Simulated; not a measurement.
**TiH₃ (doublet): from Hartree-Fock to the top rungs at distance Ti1–H3 = 2.389 Å, def2-SVP**

Aim: climb from Hartree-Fock through coupled cluster and multireference methods for TiH₃ (doublet) at one geometry and basis, and see what each rung misses.

The runs use an electronic-structure code, Gaussian basis; def2-SVP, core rule «outside noble gas», up to 9 orbitals frozen.

Plan: UHF; CCSD(T) on ROHF; CCSD(T) on UHF; CISD as a restricted active space (open shells left free, so some higher excitations enter); CCSDT(Q) on ROHF; CCSDT(Q) on UHF; CISDTQ; CCSDTQ on ROHF; CCSDTQ on UHF; CASSCF and MRCISD+Q, 3 electrons in 3 orbitals; CASSCF and NEVPT2, 3 electrons in 3 orbitals; Full CI.

12 further runs of the same task are left out: 12 for a known fault of the program. Runs told in other sessions of the task aren't counted.

## Step 1: The system

The geometry derives from a PBE0/def2-TZVP stationary point (not a proven minimum). One bond is set to the value named and the two fragments are kept rigid.

4 atoms, charge 0, spin multiplicity 2.

Atoms are counted from 1 here; the program's logs count them from 0.

Bond lengths: Ti1–H2 1.731 Å, Ti1–H4 1.731 Å. Angles: H2–Ti1–H4 120.0°.

In the tables R marks a restricted open-shell determinant and U an unrestricted one; 'pair' is the active space of 3 electrons in 3 orbitals; energies count from the table's Hartree-Fock row.

## Step 2: UHF

in.yaml reads:

```yaml
crystal:
  periodic: [false, false, false]
  atoms:
    - {symbol: Ti, position_ang: [0.006603, -0.011230, 0.000034]}
    - {symbol: H, position_ang: [1.737773, 0.002465, 0.006501]}
    - {symbol: H, position_ang: [-1.204211, 2.048190, -0.006221]}
    - {symbol: H, position_ang: [-0.847127, -1.517325, -0.001899]}
basis:
  gaussian: {orbitals: def2-SVP}
magnetization: {spin_polarized: true, initial_magnetization: 1}
hamiltonian: {xc: hf}
output: {orbitals: {seedname: orbitals}}
```

The run is started by

```
$ dft run in.yaml --threads 1 --pin off --events-out ev --progress --plain --max-ram 2880MiB --backend cpu
```

Log (excerpt; [...] marks lines left out):

```text
Functional definition: HF
  name "HF"
  cite "Fock, Z. Phys. 61, 126 (1930) doi:10.1007/BF01340294"
  parent pbe
[...]
507 factors; integrals over basis functions are off by at most 1.0e-3 eV
[...]
mean field -23127.57932265 eV, -849.9228636711 hartree, gradient 9.3e-6 eV, S^2 0.903649; 7 other end points of the search recorded, 0 dependent functions left out
reference -23127.57932265 eV, -849.9228636711 hartree; 13, 12 occupied and 33, 34 virtual orbitals, 507 factors
Total energy: -23127.57932265 eV, -849.9228636711 hartree
```

Run time: 2.7 s. Hardware: 1 thread of AMD EPYC 7R13, shared host.

From the report: ⟨S²⟩ of the determinant 0.904 (pure doublet: 0.75).

## Step 3: CCSD(T) on ROHF

Edit in.yaml of step 2 so:

```diff
@@ -9,4 +9,3 @@
   gaussian: {orbitals: def2-SVP}
-magnetization: {spin_polarized: true, initial_magnetization: 1}
-hamiltonian: {xc: hf}
-output: {orbitals: {seedname: orbitals}}
+magnetization: {spin_polarized: false, initial_magnetization: 1}
+correlation: {method: ccsd_t, electrons: outside_noble_gas}
```

Same command.

Log (excerpt; [...] marks lines left out):

```text
Functional definition: HF
  name "HF"
  cite "Fock, Z. Phys. 61, 126 (1930) doi:10.1007/BF01340294"
  parent pbe
[...]
507 factors; integrals over basis functions are off by at most 1.0e-3 eV
[...]
mean field -23127.46893251 eV, -849.9188069081 hartree, gradient 3.0e-6 eV, S^2 0.750000; 22 other end points of the search recorded, 0 dependent functions left out
[...]
determinant -23127.46893251 eV, -849.9188069081 hartree, with singles and doubles -23130.74325639 eV, -850.0391360914 hartree
determinant -23127.43170010 eV, -849.9174386423 hartree, with singles and doubles -23130.64057480 eV, -850.0353626124 hartree
determinant -23127.36762744 eV, -849.9150840156 hartree, with singles and doubles -23130.58385394 eV, -850.0332781594 hartree
determinant -23126.24214381 eV, -849.8737232550 hartree, with singles and doubles -23129.45899225 eV, -849.9919402549 hartree
[...]
determinant -23127.46893251 eV, -849.9188069081 hartree, with singles and doubles -23130.75413287 eV, -850.0395357945 hartree
determinant -23127.43170010 eV, -849.9174386423 hartree, with singles and doubles -23130.65062904 eV, -850.0357320992 hartree
determinant -23127.36762744 eV, -849.9150840156 hartree, with singles and doubles -23130.59067692 eV, -850.0335288994 hartree
9 core orbitals not correlated: weight in the atoms' cores, before any rotation towards them, 0.999 or more for the frozen orbitals, at most 0.000 for the correlated occupied ones
reference -23127.46893251 eV, -849.9188069081 hartree; 4, 3 occupied and 33, 34 virtual orbitals, 507 factors
second order -2.37911652 eV of doubles, -0.01302191 eV of singles
cycle   1  -3.28519964 eV  change    7.2e-7 eV  update   4.9e-6
[...]
cycle   3  -3.28519243 eV  change    3.3e-6 eV  update   2.6e-6
perturbative correction -0.14602632 eV, -0.0053663682 hartree
Total energy: -23130.90015126 eV, -850.0449018715 hartree
```

Wall time 11 s (1 thread of AMD EPYC 7R13, shared host).

From the report: correlation -3.4312 eV; T1 0.060; largest double amplitude 0.08.

## Step 4: CCSD(T) on UHF

Edit in.yaml of step 3 so:

```diff
@@ -9,3 +9,3 @@
   gaussian: {orbitals: def2-SVP}
-magnetization: {spin_polarized: false, initial_magnetization: 1}
+magnetization: {spin_polarized: true, initial_magnetization: 1}
 correlation: {method: ccsd_t, electrons: outside_noble_gas}
```

Launched as before.

Log (excerpt; [...] marks lines left out):

```text
Functional definition: HF
  name "HF"
  cite "Fock, Z. Phys. 61, 126 (1930) doi:10.1007/BF01340294"
  parent pbe
[...]
507 factors; integrals over basis functions are off by at most 1.0e-3 eV
[...]
mean field -23127.57932265 eV, -849.9228636711 hartree, gradient 1.6e-6 eV, S^2 0.903652; 38 other end points of the search recorded, 0 dependent functions left out
determinant -23127.57932265 eV, -849.9228636711 hartree, with singles and doubles -23130.76486383 eV, -850.0399301501 hartree
determinant -23127.53322679 eV, -849.9211696794 hartree, with singles and doubles -23130.67597360 eV, -850.0366634946 hartree
determinant -23127.44133802 eV, -849.9177928295 hartree, with singles and doubles -23130.62447628 eV, -850.0347710030 hartree
determinant -23126.84365301 eV, -849.8958283103 hartree, with singles and doubles -23129.09202197 eV, -849.9784543457 hartree
[...]
determinant -23125.19447079 eV, -849.8352219818 hartree, with singles and doubles -23127.89303972 eV, -849.9343925606 hartree
determinant -23127.57932265 eV, -849.9228636711 hartree, with singles and doubles -23130.78427020 eV, -850.0406433211 hartree
determinant -23127.53322679 eV, -849.9211696794 hartree, with singles and doubles -23130.69182667 eV, -850.0372460840 hartree
determinant -23127.44133802 eV, -849.9177928295 hartree, with singles and doubles -23130.63118917 eV, -850.0350176969 hartree
9 core orbitals not correlated: weight in the atoms' cores, before any rotation towards them, 0.999 or more for the frozen orbitals, at most 0.000 for the correlated occupied ones
reference -23127.57932265 eV, -849.9228636711 hartree; 4, 3 occupied and 33, 34 virtual orbitals, 507 factors
second order -2.30701545 eV of doubles, -0.00000000 eV of singles
cycle   1  -3.20494846 eV  change   -9.1e-7 eV  update   3.2e-6
perturbative correction -0.13545429 eV, -0.0049778533 hartree
Total energy: -23130.91972540 eV, -850.0456212078 hartree
```

It took 18 s on 1 thread of AMD EPYC 7R13, shared host.

From the report: ⟨S²⟩ of the determinant 0.904 (pure doublet: 0.75); correlation -3.3404 eV; T1 0.056; largest double amplitude 0.08.

## Step 5: CISD as a restricted active space (open shells left free, so some higher excitations enter)

Edit in.yaml of step 4 so:

```diff
@@ -9,3 +9,3 @@
   gaussian: {orbitals: def2-SVP}
-magnetization: {spin_polarized: true, initial_magnetization: 1}
-correlation: {method: ccsd_t, electrons: outside_noble_gas}
+magnetization: {spin_polarized: false, initial_magnetization: 1}
+correlation: {active_space: {ras: {orbitals: [3, 1, 33], electrons: 7, max_holes: 2, max_particles: 2}, fixed_orbitals: true}}
```

Launched as before.

Log (excerpt; [...] marks lines left out):

```text
Functional definition: HF
  name "HF"
  cite "Fock, Z. Phys. 61, 126 (1930) doi:10.1007/BF01340294"
  parent pbe
[...]
507 factors; integrals over basis functions are off by at most 1.0e-3 eV
[...]
mean field -23127.46893251 eV, -849.9188069081 hartree, gradient 3.0e-6 eV, S^2 0.750000; 18 other end points of the search recorded, 0 dependent functions left out
reference -23127.46893251 eV, -849.9188069081 hartree; 13, 12 occupied and 33, 34 virtual orbitals, 507 factors
state -23130.56502500 eV, -850.0325862087 hartree
Total energy: -23130.56502500 eV, -850.0325862087 hartree
```

Wall time 2.7 s (1 thread of AMD EPYC 7R13, shared host).

From the report: 7,377 determinants.

## Step 6: CCSDT(Q) on ROHF

Edit in.yaml of step 5 so:

```diff
@@ -10,2 +10,2 @@
 magnetization: {spin_polarized: false, initial_magnetization: 1}
-correlation: {active_space: {ras: {orbitals: [3, 1, 33], electrons: 7, max_holes: 2, max_particles: 2}, fixed_orbitals: true}}
+correlation: {method: ccsdt_q, electrons: outside_noble_gas}
```

Same command.

Log (excerpt; [...] marks lines left out):

```text
Functional definition: HF
  name "HF"
  cite "Fock, Z. Phys. 61, 126 (1930) doi:10.1007/BF01340294"
  parent pbe
[...]
897 factors; integrals over basis functions are off by at most 2.1e-7 eV
[...]
mean field -23127.46896626 eV, -849.9188081486 hartree, gradient 3.4e-6 eV, S^2 0.750000; 22 other end points of the search recorded, 0 dependent functions left out
[...]
determinant -23127.46896626 eV, -849.9188081486 hartree, with singles and doubles -23130.74330195 eV, -850.0391377658 hartree
determinant -23127.43173606 eV, -849.9174399641 hartree, with singles and doubles -23130.64061786 eV, -850.0353641949 hartree
determinant -23127.36766410 eV, -849.9150853627 hartree, with singles and doubles -23130.58389826 eV, -850.0332797883 hartree
determinant -23126.24218536 eV, -849.8737247819 hartree, with singles and doubles -23129.45904397 eV, -849.9919421556 hartree
[...]
determinant -23127.46896626 eV, -849.9188081486 hartree, with singles and doubles -23130.75417791 eV, -850.0395374500 hartree
determinant -23127.43173606 eV, -849.9174399641 hartree, with singles and doubles -23130.65067138 eV, -850.0357336550 hartree
determinant -23127.36766410 eV, -849.9150853627 hartree, with singles and doubles -23130.59072157 eV, -850.0335305403 hartree
[...]
9 core orbitals not correlated: weight in the atoms' cores, before any rotation towards them, 0.999 or more for the frozen orbitals, at most 0.000 for the correlated occupied ones
reference -23127.46896626 eV, -849.9188081486 hartree; 4, 3 occupied and 33, 34 virtual orbitals, 897 factors
second order -2.37914810 eV of doubles, -0.01302187 eV of singles
cycle   1  -2.84759737 eV  change   -4.5e-1 eV  update   1.0e-1
[...]
cycle  31  -3.48760115 eV  change   -1.3e-7 eV  update   6.7e-7
perturbative correction -0.00204300 eV, -0.0000750790 hartree
Total energy: -23130.95861042 eV, -850.0470502060 hartree
```

It took 25 s on 1 thread of AMD EPYC 7R13, shared host; peak memory 0.29 GiB.

From the report: correlation -3.4896 eV; T1 0.064; largest double amplitude 0.09.

## Step 7: CCSDT(Q) on UHF

Edit in.yaml of step 6 so:

```diff
@@ -9,3 +9,3 @@
   gaussian: {orbitals: def2-SVP}
-magnetization: {spin_polarized: false, initial_magnetization: 1}
+magnetization: {spin_polarized: true, initial_magnetization: 1}
 correlation: {method: ccsdt_q, electrons: outside_noble_gas}
```

The command is unchanged.

Log (excerpt; [...] marks lines left out):

```text
Functional definition: HF
  name "HF"
  cite "Fock, Z. Phys. 61, 126 (1930) doi:10.1007/BF01340294"
  parent pbe
[...]
897 factors; integrals over basis functions are off by at most 2.1e-7 eV
[...]
mean field -23127.57935595 eV, -849.9228648947 hartree, gradient 2.0e-6 eV, S^2 0.903649; 38 other end points of the search recorded, 0 dependent functions left out
determinant -23127.57935595 eV, -849.9228648947 hartree, with singles and doubles -23130.76490913 eV, -850.0399318148 hartree
determinant -23127.53326238 eV, -849.9211709872 hartree, with singles and doubles -23130.67601739 eV, -850.0366651036 hartree
determinant -23127.44137444 eV, -849.9177941680 hartree, with singles and doubles -23130.62452090 eV, -850.0347726428 hartree
determinant -23126.84367363 eV, -849.8958290682 hartree, with singles and doubles -23129.09205100 eV, -849.9784554125 hartree
[...]
determinant -23127.57935595 eV, -849.9228648947 hartree, with singles and doubles -23130.78431504 eV, -850.0406449691 hartree
determinant -23127.53326238 eV, -849.9211709872 hartree, with singles and doubles -23130.69186964 eV, -850.0372476631 hartree
determinant -23127.44137444 eV, -849.9177941680 hartree, with singles and doubles -23130.63123407 eV, -850.0350193471 hartree
9 core orbitals not correlated: weight in the atoms' cores, before any rotation towards them, 0.999 or more for the frozen orbitals, at most 0.000 for the correlated occupied ones
reference -23127.57935595 eV, -849.9228648947 hartree; 4, 3 occupied and 33, 34 virtual orbitals, 897 factors
second order -2.30704363 eV of doubles, -0.00000000 eV of singles
cycle   1  -2.76099736 eV  change   -4.5e-1 eV  update   9.6e-2
[...]
cycle  32  -3.40874647 eV  change   -2.7e-7 eV  update   2.2e-7
perturbative correction -0.01144444 eV, -0.0004205752 hartree
Total energy: -23130.99954685 eV, -850.0485545921 hartree
```

It took 40 s on 1 thread of AMD EPYC 7R13, shared host; peak memory 0.27 GiB.

From the report: ⟨S²⟩ of the determinant 0.904 (pure doublet: 0.75); correlation -3.4202 eV; T1 0.064; largest double amplitude 0.09.

## Step 8: CISDTQ

Edit in.yaml of step 7 so:

```diff
@@ -9,3 +9,3 @@
   gaussian: {orbitals: def2-SVP}
-magnetization: {spin_polarized: true, initial_magnetization: 1}
-correlation: {method: ccsdt_q, electrons: outside_noble_gas}
+magnetization: {spin_polarized: false, initial_magnetization: 1}
+correlation: {active_space: {ras: {orbitals: [3, 1, 33], electrons: 7, max_holes: 4, max_particles: 4}, fixed_orbitals: true}}
```

The run is started by

```
$ dft run in.yaml --threads 2 --pin off --events-out ev --progress --plain --max-ram 34560MiB --backend cuda --devices 0, --max-vram 37GiB
```

Log (excerpt; [...] marks lines left out):

```text
Functional definition: HF
  name "HF"
  cite "Fock, Z. Phys. 61, 126 (1930) doi:10.1007/BF01340294"
  parent pbe
[...]
507 factors; integrals over basis functions are off by at most 1.0e-3 eV
[...]
mean field -23127.46893251 eV, -849.9188069081 hartree, gradient 3.0e-6 eV, S^2 0.750000; 18 other end points of the search recorded, 0 dependent functions left out
reference -23127.46893251 eV, -849.9188069081 hartree; 13, 12 occupied and 33, 34 virtual orbitals, 507 factors
state -23130.93837952 eV, -850.0463067343 hartree
Total energy: -23130.93837952 eV, -850.0463067343 hartree
```

Run time: 16 s. Hardware: 1 × H100 (card shared with other runs) with 2 threads of AMD EPYC 7R13, shared host; peak host memory 0.89 GiB.

From the report: 2,910,801 determinants.

## Step 9: CCSDTQ on ROHF

Edit in.yaml of step 8 so:

```diff
@@ -10,2 +10,2 @@
 magnetization: {spin_polarized: false, initial_magnetization: 1}
-correlation: {active_space: {ras: {orbitals: [3, 1, 33], electrons: 7, max_holes: 4, max_particles: 4}, fixed_orbitals: true}}
+correlation: {method: ccsdtq, electrons: outside_noble_gas}
```

Same command.

Log (excerpt; [...] marks lines left out):

```text
Functional definition: HF
  name "HF"
  cite "Fock, Z. Phys. 61, 126 (1930) doi:10.1007/BF01340294"
  parent pbe
[...]
897 factors; integrals over basis functions are off by at most 2.1e-7 eV
[...]
mean field -23127.46896626 eV, -849.9188081486 hartree, gradient 3.4e-6 eV, S^2 0.750000; 22 other end points of the search recorded, 0 dependent functions left out
[...]
determinant -23127.46896626 eV, -849.9188081486 hartree, with singles and doubles -23130.74330109 eV, -850.0391377340 hartree
determinant -23127.43173606 eV, -849.9174399641 hartree, with singles and doubles -23130.64061700 eV, -850.0353641633 hartree
determinant -23127.36766410 eV, -849.9150853627 hartree, with singles and doubles -23130.58389761 eV, -850.0332797641 hartree
determinant -23126.24218536 eV, -849.8737247819 hartree, with singles and doubles -23129.45904210 eV, -849.9919420867 hartree
[...]
determinant -23124.55347003 eV, -849.8116656381 hartree, with singles and doubles -23127.38950777 eV, -849.9158881030 hartree
determinant -23127.46896626 eV, -849.9188081486 hartree, with singles and doubles -23130.75417705 eV, -850.0395374184 hartree
determinant -23127.43173606 eV, -849.9174399641 hartree, with singles and doubles -23130.65067037 eV, -850.0357336180 hartree
determinant -23127.36766410 eV, -849.9150853627 hartree, with singles and doubles -23130.59072064 eV, -850.0335305059 hartree
9 core orbitals not correlated: weight in the atoms' cores, before any rotation towards them, 0.999 or more for the frozen orbitals, at most 0.000 for the correlated occupied ones
reference -23127.46896626 eV, -849.9188081486 hartree; 4, 3 occupied and 33, 34 virtual orbitals, 897 factors
second order -2.37914810 eV of doubles, -0.01302187 eV of singles
cycle   1  -2.84759902 eV  change   -4.5e-1 eV  update   1.0e-1
[...]
cycle  33  -3.48960057 eV  change    2.5e-7 eV  update   5.6e-7
Total energy: -23130.95856683 eV, -850.0470486040 hartree
```

It took 45 s on 1 × H100 (card shared with other runs) with 2 threads of AMD EPYC 7R13, shared host; peak host memory 0.88 GiB.

From the report: correlation -3.4896 eV; T1 0.062; largest double amplitude 0.09.

## Step 10: CCSDTQ on UHF

Edit in.yaml of step 9 so:

```diff
@@ -9,3 +9,3 @@
   gaussian: {orbitals: def2-SVP}
-magnetization: {spin_polarized: false, initial_magnetization: 1}
+magnetization: {spin_polarized: true, initial_magnetization: 1}
 correlation: {method: ccsdtq, electrons: outside_noble_gas}
```

Launched as before.

Log (excerpt; [...] marks lines left out):

```text
Functional definition: HF
  name "HF"
  cite "Fock, Z. Phys. 61, 126 (1930) doi:10.1007/BF01340294"
  parent pbe
[...]
897 factors; integrals over basis functions are off by at most 2.1e-7 eV
[...]
mean field -23127.57935595 eV, -849.9228648947 hartree, gradient 2.0e-6 eV, S^2 0.903649; 38 other end points of the search recorded, 0 dependent functions left out
determinant -23127.57935595 eV, -849.9228648947 hartree, with singles and doubles -23130.76490775 eV, -850.0399317641 hartree
determinant -23127.53326238 eV, -849.9211709872 hartree, with singles and doubles -23130.67601580 eV, -850.0366650453 hartree
determinant -23127.44137444 eV, -849.9177941680 hartree, with singles and doubles -23130.62452009 eV, -850.0347726128 hartree
determinant -23126.84367363 eV, -849.8958290682 hartree, with singles and doubles -23129.09204962 eV, -849.9784553617 hartree
[...]
determinant -23125.19450667 eV, -849.8352233004 hartree, with singles and doubles -23127.89308310 eV, -849.9343941551 hartree
determinant -23127.57935595 eV, -849.9228648947 hartree, with singles and doubles -23130.78431378 eV, -850.0406449228 hartree
determinant -23127.53326238 eV, -849.9211709872 hartree, with singles and doubles -23130.69186836 eV, -850.0372476160 hartree
determinant -23127.44137444 eV, -849.9177941680 hartree, with singles and doubles -23130.63123327 eV, -850.0350193177 hartree
9 core orbitals not correlated: weight in the atoms' cores, before any rotation towards them, 0.999 or more for the frozen orbitals, at most 0.000 for the correlated occupied ones
reference -23127.57935595 eV, -849.9228648947 hartree; 4, 3 occupied and 33, 34 virtual orbitals, 897 factors
second order -2.30704363 eV of doubles, -0.00000000 eV of singles
cycle   1  -2.76099890 eV  change   -4.5e-1 eV  update   9.6e-2
[...]
cycle  33  -3.41114856 eV  change   -3.7e-8 eV  update   7.8e-7
Total energy: -23130.99050451 eV, -850.0482222923 hartree
```

Run time: 59 s. Hardware: 1 × H100 (card shared with other runs) with 2 threads of AMD EPYC 7R13, shared host; peak host memory 0.89 GiB.

From the report: ⟨S²⟩ of the determinant 0.904 (pure doublet: 0.75); correlation -3.4111 eV; T1 0.063; largest double amplitude 0.09.

## Step 11: CASSCF and MRCISD+Q, 3 electrons in 3 orbitals

Edit in.yaml of step 10 so:

```diff
@@ -9,3 +9,3 @@
   gaussian: {orbitals: def2-SVP}
-magnetization: {spin_polarized: true, initial_magnetization: 1}
-correlation: {method: ccsdtq, electrons: outside_noble_gas}
+magnetization: {spin_polarized: false, initial_magnetization: 1}
+correlation: {method: fic_mrcisd_q, electrons: outside_noble_gas, active_space: {window: {electrons: 3, orbitals: 3}}}
```

The run is started by

```
$ dft run in.yaml --threads 1 --pin off --events-out ev --progress --plain --max-ram 2880MiB --backend cpu
```

Log (excerpt; [...] marks lines left out):

```text
Functional definition: HF
  name "HF"
  cite "Fock, Z. Phys. 61, 126 (1930) doi:10.1007/BF01340294"
  parent pbe
[...]
507 factors; integrals over basis functions are off by at most 1.0e-3 eV
[...]
mean field -23127.46893251 eV, -849.9188069081 hartree, gradient 3.0e-6 eV, S^2 0.750000; 18 other end points of the search recorded, 0 dependent functions left out
reference -23127.46893251 eV, -849.9188069081 hartree; 13, 12 occupied and 33, 34 virtual orbitals, 507 factors
state -23128.13415340 eV, -849.9432533250 hartree
contracted CI cycle   1: correlation 0.00000000 eV, 0.0000000000 hartree, residual 1.16e1 eV
contracted CI cycle   2: correlation -2.36651093 eV, -0.0869676727 hartree, residual 2.31e0 eV
contracted CI cycle   3: correlation -2.52598574 eV, -0.0928282636 hartree, residual 1.09e0 eV
contracted CI cycle   4: correlation -2.56228813 eV, -0.0941623519 hartree, residual 4.56e-1 eV
[...]
contracted CI cycle   9: correlation -2.65872883 eV, -0.0977064824 hartree, residual 2.33e-2 eV
contracted CI cycle  10: correlation -2.65874499 eV, -0.0977070763 hartree, residual 1.35e-2 eV
contracted CI cycle  11: correlation -2.65874995 eV, -0.0977072585 hartree, residual 7.60e-3 eV
contracted CI cycle  12: correlation -2.65875188 eV, -0.0977073295 hartree, residual 4.40e-3 eV
contracted CI cycle  13: correlation -2.65875249 eV, -0.0977073518 hartree, residual 2.39e-3 eV
contracted CI cycle  14: correlation -2.65875266 eV, -0.0977073580 hartree, residual 1.33e-3 eV
contracted CI cycle  15: correlation -2.65875271 eV, -0.0977073598 hartree, residual 6.83e-4 eV
state -23127.98802604 eV, -849.9378832436 hartree; corrected -23130.92692023 eV, -850.0458856129 hartree
state -23127.98802604 eV, -849.9378832436 hartree; corrected -23130.92692023 eV, -850.0458856129 hartree
WARN: the results are in doubt because another end's mean lies 0.146 eV lower, and its corrected mean 0.001 eV higher
Total energy: -23130.92692023 eV, -850.0458856129 hartree
In doubt: another end's mean lies 0.146 eV lower, and its corrected mean 0.001 eV higher
```

It took 5.5 s on 1 thread of AMD EPYC 7R13, shared host.

From the report: 9 determinants; active occupations 1.95, 1.00, 0.05. Mind the lines of doubt at the end of the log.

[end of part 1 of 2]
